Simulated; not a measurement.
**The first electron to leave Ga⁺**

Aim: remove one electron from each of the outer sub-shells of Ga⁺ ([Ar] 3d10 4s2) in turn, let the ion relax, and find the cheapest removal. The parent's configuration is the lowest that an earlier search found at this level.

Program: a radial shooting solver on a logarithmic mesh, Libxc functionals. Level of theory: scalar-relativistic Kohn-Sham, PBE, spin-polarised, spherical densities, finite nucleus; open shells are filled with parallel spins first. These are calculated values, not measurements, unless marked.

1 further run of the same task is left out (set aside as unsound or not needed).

### Step 1. What is computed

```
element            : gallium (Z = 31)
charge             : +1
electrons          : 30
configuration      : [Ar] 3d10 4s2
nuclear rms radius : 3.9973 fm
```

Outer shells as boxes (Hund's rule):

Ga⁺
```
[Ar] core
3d [↑↓][↑↓][↑↓][↑↓][↑↓]
4s [↑↓]
```

### Step 2. The parent, Ga⁺

The parent was computed earlier with the same settings: E = -1943.718175 hartree. Its outer levels (eV):

| level | occupation | energy (eV) |
| --- | --- | --- |
| 1s | 2 | -10238.2 |
| 2s | 2 | -1270.6 |
| 2p | 6 | -1107.1 |
| 3s | 2 | -156.41 |
| 3p | 6 | -107.14 |
| 3d | 10 | -27.423 |
| 4s | 2 | -16.332 |

### Step 3. Remove 4s: [Ar] 3d10 4s1

Settings of this run:

```text
Z 31
configuration [Ar] 3d10 4s1
relativity scalar-relativistic
functional pbe,pbe
spin polarised
nucleus finite rms 3.9973 fm
c 137.035999084
```

### Step 4. Remove 3d: [Ar] 3d9 4s2

Settings, as their differences from step 3:

```diff
@@ -1,3 +1,3 @@
 Z 31
-configuration [Ar] 3d10 4s1
+configuration [Ar] 3d9 4s2
 relativity scalar-relativistic
```

### Step 5. Remove 3p: [Ne] 3s2 3p5 3d10 4s2

Settings, as their differences from step 4:

```diff
@@ -1,3 +1,3 @@
 Z 31
-configuration [Ar] 3d9 4s2
+configuration [Ne] 3s2 3p5 3d10 4s2
 relativity scalar-relativistic
```

### Step 6. Remove 3s: [Ne] 3s1 3p6 3d10 4s2

Settings of this run:

```text
Z 31
configuration [Ne] 3s1 3p6 3d10 4s2
relativity scalar-relativistic
functional pbe,pbe
spin polarised
nucleus finite rms 3.9973 fm
c 137.035999084
```

### Step 7. Ion rearranged (move 4s to 4p after a removal): [Ar] 3d10 4p1

Settings of this run:

```text
Z 31
configuration [Ar] 3d10 4p1
relativity scalar-relativistic
functional pbe,pbe
spin polarised
nucleus finite rms 3.9973 fm
c 137.035999084
```

Q: Predict the outcome of this session. Wanted: for each run, case; final configuration; Δ-SCF; −ε of the level emptied.

As calculated:

| case | final configuration | Δ-SCF (eV) | −ε of the level emptied (eV) |
| --- | --- | --- | --- |
| remove 4s | [Ar] 3d10 4s1 | 20.790 | 16.332 |
| ion rearranged (move 4s to 4p after a removal) | [Ar] 3d10 4p1 | 29.222 | - |
| remove 3d | [Ar] 3d9 4s2 | 36.923 | 27.423 |
| remove 3p | [Ne] 3s2 3p5 3d10 4s2 | 117.39 | 107.14 |
| remove 3s | [Ne] 3s1 3p6 3d10 4s2 | 166.83 | 156.41 |

What this shows: The 4s electron leaves first, at 20.790 eV; the next cheapest, 3d, costs 36.923 eV. 4s is also the highest occupied level of the parent. NIST lists 20.515 eV (measured), between the same two configurations. 

**Sources of the measured values.**

From NIST: ionisation energy of Ga⁺ 20.5151 eV.

Time and hardware: 6 timed runs behind this needed 0.12 to 0.14 s of wall time each (median 0.14 s), on one thread (processor not recorded).
